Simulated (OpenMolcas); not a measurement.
**Rh⁵⁺ among point charges: CASSCF and CASPT2 levels and susceptibility**

Aim: the splitting of the states of Rh⁵⁺ in the field of 6 point charges, its lowest levels with spin-orbit coupling and its magnetic susceptibility.

Method: state-averaged CASSCF and CASPT2, spin-orbit coupling by RASSI with atomic mean-field integrals. Code: OpenMolcas 26.06.

## 1. The atom as given

| Quantity | Value |
| --- | --- |
| Species | Rh⁵⁺ (rhodium, Z = 45, 40 electrons) |
| Basis | ANO-RCC-VDZP [6s5p3d1f], 43 functions |
| Scalar Hamiltonian | DKH2, point nucleus |
| Inactive shells | 1s 2s 2p 3s 3p 3d 4s 4p |
| Active space | 4 electrons in 5 orbitals (4d) |
| Some configurations of this space | 4d4 |
| Orbitals | optimised for each spin and parity, averaged over all roots |

The outer shells:

4d4
```
4d [↑ ][↑ ][↑ ][↑ ][  ]
```

The ion sits among 6 point charges of -1.7 e arranged as a trigonal prism (D3h), 1.77 Å from the ion, with a polar angle of 47.6° against the regular 49.1°.

Each step is its own input file, run in one work folder so that later steps find the files of earlier ones. Labels, J, g values, rates, χT and fits are worked out afterwards by a script from the matrices that RASSI stores.

## 2. One- and two-electron integrals

a.inp reads:

```
&GATEWAY
Coord
1

Rh 0.0 0.0 0.0
Basis=ANO-RCC-VDZP
Group=NoSym
NoMove
AngMom=0.0 0.0 0.0
AMFI
XField
6 Angstrom 0
1.307628 0.000000 1.192899 -1.700000
-0.653814 1.132439 1.192899 -1.700000
-0.653814 -1.132439 1.192899 -1.700000
1.307628 0.000000 -1.192899 -1.700000
-0.653814 1.132439 -1.192899 -1.700000
-0.653814 -1.132439 -1.192899 -1.700000
&SEWARD
```

The run is started by

```console
$ OMP_NUM_THREADS=1 MOLCAS_MEM=1689 MOLCAS_PROJECT=a pymolcas a.inp > a.log
```

The program printed:

```text
Basis set label: RH.ANO-RCC...6S5P3D1F.

      Electronic valence basis set:
      ------------------
      Associated Effective Charge  45.000000 au
      Associated Actual Charge     45.000000 au
      Nuclear Model: Point charge

      Shell  nPrim  nBasis  Cartesian Spherical Contaminant
         s      21       6        X
         p      18       5        X
         d      13       3                 X
         f       6       1                 X
                  Relativistic Douglas-Kroll-Hess integrals:
                    - DKH order of Hamiltonian: 2
                    - DKH order of Properties : 0
                  Atomic mean-field integrals
```

## 3. Reference wave functions, quintets, 5 roots

a.inp reads:

```
&RASSCF
FileOrb=start.orb
Symmetry=1
Spin=5
nActEl=4 0 0
Inactive=18
Ras2=5
CIRoot=5 5 1
SDav=5
CIMx=300
Iter=120 100
PrWF=0.3
OrbListing=Nothing
MaxOrb=0
>>> COPY $Project.JobIph JOB001
```

start.orb holds the contracted functions of the basis, ordered by shell, or the orbitals of the step before.

The program printed, cut to the lines that bear on the results:

```text
[...]
      Number of active orbitals                  5
[...]
      Spin quantum number                      2.0
[...]
      Active orbitals                            5
[...]
      Number of CSFs                             5
      Number of root(s) required                 5
[...]
      Convergence after  7 iterations
[...]
      Natural orbitals and occupation numbers for root  1
      sym 1:   1.000000   1.000000   1.000000  -0.000000   1.000000
      Natural orbitals and occupation numbers for root  2
      sym 1:   1.000000   0.000000   1.000000   1.000000   1.000000
      Natural orbitals and occupation numbers for root  3
      sym 1:   1.000000   1.000000   0.000000   1.000000   1.000000
::    RASSCF root number  1 Total energy:  -4789.91580791
::    RASSCF root number  2 Total energy:  -4789.91580791
::    RASSCF root number  3 Total energy:  -4789.89894419
::    RASSCF root number  4 Total energy:  -4789.86587565
::    RASSCF root number  5 Total energy:  -4789.86587565
```

## 4. CASSCF: triplets, 45 roots

a.inp reads:

```
&RASSCF
FileOrb=start.orb
Symmetry=1
Spin=3
nActEl=4 0 0
Inactive=18
Ras2=5
CIRoot=45 45 1
SDav=45
CIMx=300
Iter=120 100
PrWF=0.3
OrbListing=Nothing
MaxOrb=0
>>> COPY $Project.JobIph JOB002
```

The program printed, cut to the lines that bear on the results:

```text
[...]
      Number of active orbitals                  5
[...]
      Spin quantum number                      1.0
[...]
      Active orbitals                            5
[...]
      Number of CSFs                            45
      Number of root(s) required                45
[...]
      Convergence after  7 iterations
[...]
      Natural orbitals and occupation numbers for root  1
      sym 1:   0.923522   0.132596   0.999853   0.132797   1.811232
      Natural orbitals and occupation numbers for root  2
      sym 1:   1.811232   0.132797   0.999853   0.132596   0.923522
      Natural orbitals and occupation numbers for root  3
      sym 1:   0.983449   0.081092   1.870917   0.081092   0.983449
::    RASSCF root number  1 Total energy:  -4789.83131544
::    RASSCF root number  2 Total energy:  -4789.83131544
::    RASSCF root number  3 Total energy:  -4789.82660631
[...]
::    RASSCF root number 27 Total energy:  -4789.75070987
::    RASSCF root number 28 Total energy:  -4789.75070987
::    RASSCF root number 29 Total energy:  -4789.74734191
::    RASSCF root number 30 Total energy:  -4789.74734191
```

## 5. Reference wave functions, singlets, 50 roots

a.inp reads:

```
&RASSCF
FileOrb=start.orb
Symmetry=1
Spin=1
nActEl=4 0 0
Inactive=18
Ras2=5
CIRoot=50 50 1
SDav=50
CIMx=300
Iter=120 100
PrWF=0.3
OrbListing=Nothing
MaxOrb=0
>>> COPY $Project.JobIph JOB003
```

The program printed, cut to the lines that bear on the results:

```text
[...]
      Number of active orbitals                  5
[...]
      Spin quantum number                      0.0
[...]
      Active orbitals                            5
[...]
      Number of CSFs                            50
      Number of root(s) required                50
[...]
      Convergence after  7 iterations
[...]
      Natural orbitals and occupation numbers for root  1
      sym 1:   0.999943   0.064053   1.872236   0.063827   0.999940
      Natural orbitals and occupation numbers for root  2
      sym 1:   0.999951   0.063827   1.872236   0.064053   0.999932
      Natural orbitals and occupation numbers for root  3
      sym 1:   1.505384   0.113222   1.134086   0.113222   1.134086
::    RASSCF root number  1 Total energy:  -4789.78477961
::    RASSCF root number  2 Total energy:  -4789.78477961
::    RASSCF root number  3 Total energy:  -4789.77837756
[...]
::    RASSCF root number 27 Total energy:  -4789.71006420
::    RASSCF root number 28 Total energy:  -4789.68294096
::    RASSCF root number 29 Total energy:  -4789.68287180
::    RASSCF root number 30 Total energy:  -4789.67110165
```

## 6. State interaction with spin-orbit coupling

a.inp reads:

```
&RASSI
NrOfJobIphs=3 5 45 50
1 2 3 4 5
1 2 3 4 5 6 7 8 9 10 11 12 13 14 15 16 17 18 19 20 21 22 23 24 25 26 27
28 29 30 31 32 33 34 35 36 37 38 39 40 41 42 43 44 45
1 2 3 4 5 6 7 8 9 10 11 12 13 14 15 16 17 18 19 20 21 22 23 24 25 26 27
28 29 30 31 32 33 34 35 36 37 38 39 40 41 42 43 44 45 46 47 48 49 50
IphNames
JOB001
JOB002
JOB003
EJob
SpinOrbit
DIPRint=1.0
SOCoupling=1000.0
Subsets=2
Property=9
'ANGMOM' 1 'ANGMOM' 2 'ANGMOM' 3 'MLTPL  1' 1 'MLTPL  1' 2 'MLTPL  1' 3
'AMFI' 1 'AMFI' 2 'AMFI' 3
SOProperty=3
'ANGMOM' 1 'ANGMOM' 2 'ANGMOM' 3
```

The program printed:

```text
SPIN-FREE ENERGIES:
  (Shifted by EMIN (a.u.) =      -4789.9158079091)

 SF State       Relative EMIN(au)   Rel lowest level(eV)    D:o, cm**(-1)      L_eff

     1             0.0000000000        0.0000000000              0.0000         2.0
     2             0.0000000018        0.0000000497              0.0004         2.0
     3             0.0168637173        0.4588851238           3701.1581         2.0
     4             0.0499322593        1.3587259940          10958.8642         2.0
     5             0.0499322602        1.3587260187          10958.8644         2.0
     6             0.0844924699        2.2991572346          18543.9537         4.0
     7             0.0844924707        2.2991572564          18543.9539         4.0
     8             0.0892016039        2.4272992975          19577.4891         4.1
     9             0.0956763518        2.6034861621          20998.5320         5.0
    10             0.0956763518        2.6034861621          20998.5320         5.0
    11             0.0999789427        2.7205656274          21942.8416         4.5
    12             0.1000716502        2.7230883255          21963.1885         4.5
    13             0.1050859250        2.8595336944          23063.6947         4.6
    14             0.1050859262        2.8595337268          23063.6949         4.6
    15             0.1078797125        2.9355565239          23676.8601         2.8
    16             0.1078797133        2.9355565473          23676.8603         2.8
    17             0.1162649508        3.1637304843          25517.2072         2.6
    18             0.1162649523        3.1637305229          25517.2075         2.6
    19             0.1190517416        3.2395629240          26128.8371         4.8
    20             0.1190517416        3.2395629240          26128.8371         4.8
    21             0.1261785351        3.4334928532          27692.9875         3.2
    22             0.1263368092        3.4377997135          27727.7246         3.2
    51             0.1310283024        3.5654617446          28757.3884         5.5
    52             0.1310283024        3.5654617446          28757.3884         5.5
    23             0.1324688911        3.6046621612          29073.5610         3.9
    24             0.1324688911        3.6046621612          29073.5610         3.9
    25             0.1338155786        3.6413073944          29369.1248         2.1
    53             0.1374303532        3.7396704238          30162.4761         3.7
    54             0.1440090261        3.9186852314          31606.3279         6.0
    55             0.1440090261        3.9186852314          31606.3279         6.0
    26             0.1450916995        3.9481462774          31843.9473         3.8
    27             0.1468553116        3.9961366074          32231.0154         3.6
    56             0.1516002002        4.1252516017          33272.3980         4.5
    57             0.1516002008        4.1252516177          33272.3982         4.5
    58             0.1520571863        4.1376868270          33372.6949         5.6
    59             0.1521587303        4.1404499806          33394.9812         5.6
    60             0.1548686293        4.2141900883          33989.7353         3.9
    61             0.1548686301        4.2141901120          33989.7355         3.9
    28             0.1590721663        4.3285741588          34912.3051         4.4
    29             0.1590760325        4.3286793636          34913.1536         4.4
Eigenvalues of complex Hamiltonian:
   -----------------------------------
  (Shifted by EMIN (a.u.) =      -4789.9158079091)

 SO State       Relative EMIN(au)   Rel lowest level(eV)    D:o, cm**(-1)     J-value

     1            -0.0083871762        0.0000000000              0.0000         1.5
     2            -0.0076720992        0.0194582362            156.9413         1.5
     3            -0.0076720988        0.0194582469            156.9413         1.5
     4            -0.0039072351        0.1219054074            983.2334         2.6
     5            -0.0032775774        0.1390392654           1121.4273         2.4
     6            -0.0032775760        0.1390393037           1121.4276         2.4
     7            -0.0015163202        0.1869655174           1507.9786         2.1
     8            -0.0015163202        0.1869655171           1507.9786         2.1
     9             0.0020381045        0.2836863392           2288.0846         2.1
    10             0.0020381081        0.2836864379           2288.0854         2.1
    11             0.0164123238        0.6748287734           5442.8611         2.8
    12             0.0164123238        0.6748287734           5442.8611         2.8
    13             0.0175596643        0.7060495000           5694.6733         3.5
    14             0.0175596644        0.7060495017           5694.6733         3.5
    15             0.0178822278        0.7148268998           5765.4678         3.7
    16             0.0399272062        1.3147013199          10603.7813         1.8
    17             0.0400272595        1.3174239099          10625.7404         1.8
    18             0.0448225504        1.4479104221          11678.1851         2.4
    19             0.0448225503        1.4479104205          11678.1851         2.4
    20             0.0487430718        1.5545932457          12538.6401         2.5
    21             0.0487430727        1.5545932698          12538.6403         2.5
    22             0.0520007688        1.6432396970          13253.6220         2.3
    23             0.0520035321        1.6433148892          13254.2284         2.3
    24             0.0546113649        1.7142776346          13826.5816         1.6
    25             0.0546113649        1.7142776346          13826.5816         1.6
    26             0.0743780133        2.2521555404          18164.8595         3.2
    27             0.0743880707        2.2524292139          18167.0668         3.2
    28             0.0782259856        2.3568641995          19009.3918         3.0
    29             0.0782259864        2.3568642215          19009.3919         3.0
    30             0.0813767906        2.4426019720          19700.9135         3.5
    31             0.0866404673        2.5858339124          20856.1570         1.9
    32             0.0866404673        2.5858339123          20856.1570         1.9
    33             0.0871751694        2.6003838955          20973.5106         3.6
    34             0.0871751715        2.6003839531          20973.5110         3.6
    35             0.0882410423        2.6293877756          21207.4426         3.8
    36             0.0882410444        2.6293878332          21207.4431         3.8
    37             0.0937673852        2.7797672259          22420.3347         2.0
    38             0.0937673852        2.7797672261          22420.3347         2.0
    39             0.0946887815        2.8048396986          22622.5578         3.2
    40             0.0946887815        2.8048396988          22622.5578         3.2
    41             0.0981100939        2.8979383498          23373.4491         1.9
Weights of the five most important spin-orbit-free states for each spin-orbit state.

 SO State  Total energy (au)           Spin-free states, spin, and weights
 -------------------------------------------------------------------------------------------------------
    1        -0.008387       1 2.0  0.4226    2 2.0  0.4226    3 2.0  0.1200    8 1.0  0.0052    4 2.0  0.0044
    2        -0.007672       1 2.0  0.5327    2 2.0  0.3591    3 2.0  0.0897    8 1.0  0.0058   27 1.0  0.0042
    3        -0.007672       2 2.0  0.5327    1 2.0  0.3591    3 2.0  0.0897    8 1.0  0.0058   27 1.0  0.0042
    4        -0.003907       1 2.0  0.4885    2 2.0  0.4885    4 2.0  0.0053    5 2.0  0.0053   16 1.0  0.0030
    5        -0.003278       1 2.0  0.8428    2 2.0  0.1155    3 2.0  0.0216   16 1.0  0.0045    4 2.0  0.0043
    6        -0.003278       2 2.0  0.8428    1 2.0  0.1155    3 2.0  0.0216   15 1.0  0.0045    5 2.0  0.0043
    7        -0.001516       2 2.0  0.4541    1 2.0  0.4541    3 2.0  0.0705    5 2.0  0.0085    6 1.0  0.0026
    8        -0.001516       2 2.0  0.4541    1 2.0  0.4541    3 2.0  0.0705    4 2.0  0.0085    7 1.0  0.0026
    9         0.002038       2 2.0  0.4891    1 2.0  0.4891    7 1.0  0.0044    6 1.0  0.0044   24 1.0  0.0030
   10         0.002038       2 2.0  0.4891    1 2.0  0.4891    6 1.0  0.0044    7 1.0  0.0044   23 1.0  0.0030
   11         0.016412       3 2.0  0.9126    2 2.0  0.0338    1 2.0  0.0338   15 1.0  0.0052   16 1.0  0.0052
   12         0.016412       3 2.0  0.9126    1 2.0  0.0338    2 2.0  0.0338   15 1.0  0.0052   16 1.0  0.0052
```

These steps took 26 s in all on 1 thread of Intel Xeon Platinum 8488C (Sapphire Rapids), shared host.

States without spin-orbit coupling:

| state | degeneracy | E (cm-1) | free-ion L (%) |
| --- | --- | --- | --- |
| 5E | 2 | 0 | D (100) |
| 5A1 | 1 | 3701 | D (100) |
| 5E | 2 | 10959 | D (100) |
| 3E | 2 | 18544 | G (42) |
| 3A2 | 1 | 19577 | H (56) |
| 3E | 2 | 20999 | H (100) |
| 3A1 | 1 | 21943 | H (52) |
| 3A2 | 1 | 21963 | H (52) |
| 3E | 2 | 23064 | H (75) |
| 3E | 2 | 23677 | F (51) |
| 3E | 2 | 25517 | P (52) |
| 3E | 2 | 26129 | H (83) |
| 3A2 | 1 | 27693 | F (86) |
| 3A1 | 1 | 27728 | F (86) |
| 1E | 2 | 28757 | I (71) |
| 3E | 2 | 29074 | F (51) |
| 3A2 | 1 | 29369 | P (57) |
| 1A1 | 1 | 30162 | G (85) |
| 1E | 2 | 31606 | I (100) |
| 3A1 | 1 | 31844 | G (87) |
| 3A2 | 1 | 32231 | H (42) |
| 1E | 2 | 33272 | I (41) |
| 1A2 | 1 | 33373 | I (81) |
| 1A1 | 1 | 33395 | I (81) |

With spin-orbit coupling:

```json
{"E (cm-1)": "0.0", "Degeneracy": "1", "Label": "A1", "2S+1": "5", "g": ""}
{"E (cm-1)": "156.9", "Degeneracy": "2", "Label": "E", "2S+1": "5", "g": "0.00 0.00 5.08"}
{"E (cm-1)": "983.2", "Degeneracy": "1", "Label": "A2", "2S+1": "5", "g": ""}
{"E (cm-1)": "1121", "Degeneracy": "2", "Label": "E", "2S+1": "5", "g": "0.00 0.00 2.95"}
{"E (cm-1)": "1508", "Degeneracy": "2", "Label": "E", "2S+1": "5", "g": "0.00 0.00 6.11"}
{"E (cm-1)": "2288", "Degeneracy": "2", "Label": "", "2S+1": "5", "g": "0.00 0.00 9.96"}
{"E (cm-1)": "5443", "Degeneracy": "2", "Label": "E", "2S+1": "5", "g": "0.00 0.00 7.83"}
{"E (cm-1)": "5695", "Degeneracy": "2", "Label": "E", "2S+1": "5", "g": "0.00 0.00 3.92"}
{"E (cm-1)": "5765", "Degeneracy": "1", "Label": "A1", "2S+1": "5", "g": ""}
{"E (cm-1)": "10604", "Degeneracy": "1", "Label": "A1", "2S+1": "5", "g": ""}
{"E (cm-1)": "10626", "Degeneracy": "1", "Label": "A2", "2S+1": "5", "g": ""}
{"E (cm-1)": "11678", "Degeneracy": "2", "Label": "E", "2S+1": "5", "g": "0.00 0.00 0.04"}
{"E (cm-1)": "12539", "Degeneracy": "2", "Label": "E", "2S+1": "5", "g": "0.00 0.00 4.01"}
{"E (cm-1)": "13254", "Degeneracy": "1", "Label": "A1", "2S+1": "5", "g": ""}
{"E (cm-1)": "13254", "Degeneracy": "1", "Label": "A2", "2S+1": "5", "g": ""}
{"E (cm-1)": "13827", "Degeneracy": "2", "Label": "E", "2S+1": "5", "g": "0.00 0.00 11.91"}
{"E (cm-1)": "18165", "Degeneracy": "1", "Label": "A2", "2S+1": "3", "g": ""}
{"E (cm-1)": "18167", "Degeneracy": "1", "Label": "A1", "2S+1": "3", "g": ""}
{"E (cm-1)": "19009", "Degeneracy": "2", "Label": "E", "2S+1": "3", "g": "0.00 0.00 4.04"}
{"E (cm-1)": "19701", "Degeneracy": "1", "Label": "A1", "2S+1": "3", "g": ""}
{"E (cm-1)": "20856", "Degeneracy": "2", "Label": "E", "2S+1": "3", "g": "0.00 0.00 6.64"}
{"E (cm-1)": "20974", "Degeneracy": "2", "Label": "E", "2S+1": "3", "g": "0.00 0.00 1.80"}
{"E (cm-1)": "21207", "Degeneracy": "2", "Label": "E", "2S+1": "3", "g": "0.00 0.00 2.36"}
{"E (cm-1)": "22420", "Degeneracy": "2", "Label": "E", "2S+1": "3", "g": "0.00 0.00 10.07"}
```

The table of states holds 24 of 66 computed; the rest, higher up, is left out. Labels of spin-orbit levels are those of the rotation subgroup (D3 for D3h). Principal g values are given for doublets only; a zero marks a field direction without first-order Zeeman splitting.

Powder χT (cm³ K/mol): 0.02 at 2 K, 0.05 at 5 K, 0.11 at 10 K, 0.22 at 20 K, 0.55 at 50 K, 0.96 at 100 K, 1.15 at 150 K, 1.25 at 200 K, 1.31 at 250 K, 1.35 at 300 K.

(Continued in part 2 of 2.)
